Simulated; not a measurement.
**K2PtCl4: a jump into a vacancy on the Cl sites**

The task, for K2PtCl4: relax the cell and find the energy that an atom of Cl needs to jump into a neighbouring vacancy.

Method: DFT PBEsol, scalar-relativistic, plane waves, PAW.

## 1. The system as given

Symmetry: P4/mmm, No. 123, tetragonal system. The conventional cell has a = 7.024 Å, b = 7.024 Å, c = 4.147 Å, α = 90.00°, β = 90.00°, γ = 90.00°. K (site symmetry mmm) has 8 Cl at 3.24 Å as nearest neighbours. Pt (site symmetry 4/mmm) has 4 Cl at 2.31 Å as nearest neighbours. Cl (site symmetry m2m) is surrounded by 1 Pt at 2.31 Å and 4 K at 3.24 Å.

Coordinates:

```
K Pt Cl
1.0
     7.02400    0.00000    0.00000
     0.00000    7.02400    0.00000
     0.00000    0.00000    4.14700
K Pt Cl
2 1 4
Cartesian
  0.0000 3.5120 2.0735
  3.5120 0.0000 2.0735
  0.0000 0.0000 0.0000
  1.6317 1.6317 0.0000
  5.3923 1.6317 0.0000
  5.3923 5.3923 0.0000
  1.6317 5.3923 0.0000
```

Source of the structure: the Crystallography Open Database.

## 2. Probe: one point at the start

input.yaml

```yaml
crystal:
  lattice:
    - [7.024, 0.0, 0.0]
    - [0.0, 7.024, 0.0]
    - [0.0, 0.0, 4.147]
  atoms:
    - { symbol: K, position: [0.0, 0.5, 0.5] }
    - { symbol: K, position: [0.5, 0.0, 0.5] }
    - { symbol: Pt, position: [0.0, 0.0, 0.0] }
    - { symbol: Cl, position: [0.2323, 0.2323, 0.0] }
    - { symbol: Cl, position: [0.7677, 0.2323, 0.0] }
    - { symbol: Cl, position: [0.7677, 0.7677, 0.0] }
    - { symbol: Cl, position: [0.2323, 0.7677, 0.0] }
basis:
  ecutwfc: 420
kpoints:
  mp_grid: { grid: [4, 4, 4] }
hamiltonian:
  xc: pbesol
scf:
  occupations: { method: gaussian, width: 0.1 }
output:
  forces: true
  stress: true
  eigenvalues: true
```

On the command line:

```sh
$ dft run input.yaml --threads 4 --pin off --max-ram 9216MiB --backend cpu --events-out ev --progress --plain --runs-dir out
```

What it wrote, cut to the lines that bear on the results:

```text
Warning: RAYON_NUM_THREADS=4 ignored (pool sized by the plan → 4); use --threads N
[...]
Pseudopotentials: kind: paw
Pseudopotential: K, paw, valence charge 9, recommended cutoff 420 eV (normal), K.paw
Pseudopotential: Pt, paw, valence charge 18, recommended cutoff 420 eV (normal), Pt.paw
Pseudopotential: Cl, paw, valence charge 7, recommended cutoff 420 eV (normal), Cl.paw
Functional definition: PBEsol
[...]
Crystal: 7 atoms, lattice volume = 204.599 Å³
Basis set: ecut = 420 eV, 4009 PW (Γ), exchange–correlation on 96×96×60 points (8 copies of the dense FFT grid, shifted against one another)
Bands: 39, of which v1, the nominal top of the filled ones, is band 32 counted from 1 (31 counted from 0)
Symmetry: 16 space group operations
Space group: P4/mmm (ITA 123), of the structure as read, at distance tolerance 5.9e-5 Å
k-points: 18 of 64
[...]
SCF iter   1: F=—  HF=-19668.459733 eV  |F-HF|=—  |Δ(HF+E_count)|=         —  Δρ=3.78e-3  dr2=3.39e-2  ethr=1.77e-3  ⟨swp⟩=7.9  Hψ=3070  notcnv=0  defer=10
[...]
SCF iter   7: F=-19668.451547 eV  HF=-19668.451547 eV  |F-HF|=5.63e-8  |Δ(HF+E_count)|=   7.91e-7  Δρ=3.91e-6  dr2=7.62e-8  ethr=1.56e-10  ⟨swp⟩=8.1  Hψ=3407  notcnv=0
[...]
SCF converged after 7 iterations
Free energy (F): -19668.451547 eV
[...]
E sigma→0 (E₀):  -19668.451547 eV
Fermi energy:    4.136212 eV
[...]
--- Forces (eV/Å), atoms counted from 1 ---
  atom   1  K      0.00000000    -0.00000000     0.00000000
  atom   2  K     -0.00000000     0.00000000     0.00000000
  atom   3  Pt    -0.00000000     0.00000000     0.00000000
  atom   4  Cl    -0.10784399    -0.10784399     0.00000000
  atom   5  Cl     0.10784399    -0.10784399     0.00000000
  atom   6  Cl     0.10784399     0.10784399     0.00000000
  atom   7  Cl    -0.10784399     0.10784399     0.00000000
[...]
--- Stress (GPa, compression-positive) ---
       -0.867950       0.000000       0.000000
        0.000000      -0.867950       0.000000
        0.000000       0.000000      -0.217486
  P = ⅓ Tr σ = -0.6511 GPa (-6.511 kbar)
--- Band table (eV; the first three rows and the last of 18) ---
[...]
```

Wall time 5.5 s (4 threads of Arm Neoverse N1, shared host); peak memory 0.62 GiB.

From the probe: pressure -0.7 GPa, largest force 0.15 eV/Å, gap on this mesh 1.82 eV. By this gap the next run takes a mesh of 4×4×8 and a smearing of 0.02 eV.

## 3. Full relaxation

input.yaml: that of step 2 with these lines changed.

```diff
@@ -16,3 +16,3 @@
 kpoints:
-  mp_grid: { grid: [4, 4, 4] }
+  mp_grid: { grid: [4, 4, 8] }
 hamiltonian:
@@ -20,3 +20,3 @@
 scf:
-  occupations: { method: gaussian, width: 0.1 }
+  occupations: { method: gaussian, width: 0.02 }
 output:
@@ -25 +25,6 @@
   eigenvalues: true
+relax:
+  adjacent_minimum: "off"
+  f_tol: 0.005
+  max_steps: 80
+  cell: { stress_tol: 0.05 }
```

On the command line:

```sh
$ dft run input.yaml --threads 4 --pin off --max-ram 9216MiB --backend cpu --events-out ev --progress --plain --runs-dir out
```

What it wrote, cut to the lines that bear on the results:

```text
Warning: RAYON_NUM_THREADS=4 ignored (pool sized by the plan → 4); use --threads N
[...]
Pseudopotentials: kind: paw
Pseudopotential: K, paw, valence charge 9, recommended cutoff 420 eV (normal), K.paw
Pseudopotential: Pt, paw, valence charge 18, recommended cutoff 420 eV (normal), Pt.paw
Pseudopotential: Cl, paw, valence charge 7, recommended cutoff 420 eV (normal), Cl.paw
Functional definition: PBEsol
[...]
Crystal: 7 atoms, lattice volume = 204.599 Å³
Basis set: ecut = 420 eV, 4009 PW (Γ), exchange–correlation on 96×96×60 points (8 copies of the dense FFT grid, shifted against one another)
Bands: 39, of which v1, the nominal top of the filled ones, is band 32 counted from 1 (31 counted from 0)
Symmetry: 16 space group operations
Space group: P4/mmm (ITA 123), of the structure as read, at distance tolerance 5.9e-5 Å
k-points: 30 of 128
[...]
        0.000000       0.000000      -0.009433
  P = ⅓ Tr σ = 0.0072 GPa (0.072 kbar)
--- Band table (eV; the first three rows and the last of 30) ---
[...]
--- Relaxed structure (3 steps of the walk, 3 accepted, 1 SCFs on fresh bases) ---
  F+E_penalty+E_count = -19668.46097228 eV   max|allowed force component| = 1.996e-3 eV/Å   (the final SCF, on the basis selected at the relaxed cell)
  cell:  # Å, volume = 199.9084 Å³
    - [6.955897588225789, -9.182986928881565e-34, 0.0]
    - [-9.182986928881565e-34, 6.955897588225789, 0.0]
    - [0.0, 0.0, 4.13166188064464]
  atoms:
    - { symbol: K, position: [2.4256068779166444e-20, 0.5, 0.5] }
    - { symbol: K, position: [0.5, -1.7640777293939237e-20, 0.5] }
    - { symbol: Pt, position: [2.4256068779166432e-20, -1.7640777293939222e-20, 0.0] }
    - { symbol: Cl, position: [0.23332025248539762, 0.23332025248539762, 0.0] }
    - { symbol: Cl, position: [0.7666797475146025, 0.23332025248539762, 0.0] }
    - { symbol: Cl, position: [0.7666797475146025, 0.7666797475146025, 0.0] }
    - { symbol: Cl, position: [0.23332025248539762, 0.7666797475146025, 0.0] }
```

Run time: 37 s. Hardware: 4 threads of Arm Neoverse N1, shared host; peak memory 0.71 GiB.

Relaxation path:

| step | E - E(step 1) (eV/cell) | largest force component (eV/Å) | pressure (GPa) | volume (Å³) |
| --- | --- | --- | --- | --- |
| 1 | 0.0000 | 0.1077 | -0.66 | 204.60 |
| 2 | -0.0074 | 0.0038 | -0.13 | 202.00 |
| 3 | -0.0085 | 0.0020 | 0.01 | 199.91 |
| 4 | -0.0082 | 0.0020 | 0.01 | 199.91 |

Step 1 is the start. Step 4 repeats the geometry before it on a plane-wave basis chosen anew for that cell, so its energy need not be comparable with the rows above.

|  | before | after | change |
| --- | --- | --- | --- |
| a (Å) | 7.024 | 6.956 | -1.0 % |
| b (Å) | 7.024 | 6.956 | -1.0 % |
| c (Å) | 4.147 | 4.132 | -0.4 % |
| volume (Å³/atom) | 29.23 | 28.56 | -2.3 % |
| shortest distance (Å) | 2.308 | 2.295 | -0.5 % |
| space group (0.01 Å) | P4/mmm | P4/mmm | same |

Forces and stress were held to the start's 16 operations: a distortion of lower symmetry was not tested.

## 4. Setting up the jump

The supercell lacks one Cl atom, at fractional position (0.256, 0.256, 0.511), and holds 20 atoms. Atom 20 (Cl), 3.25 Å away, is to jump into the empty site. The cell is fixed.

(Part 1 of 2 ends here.)
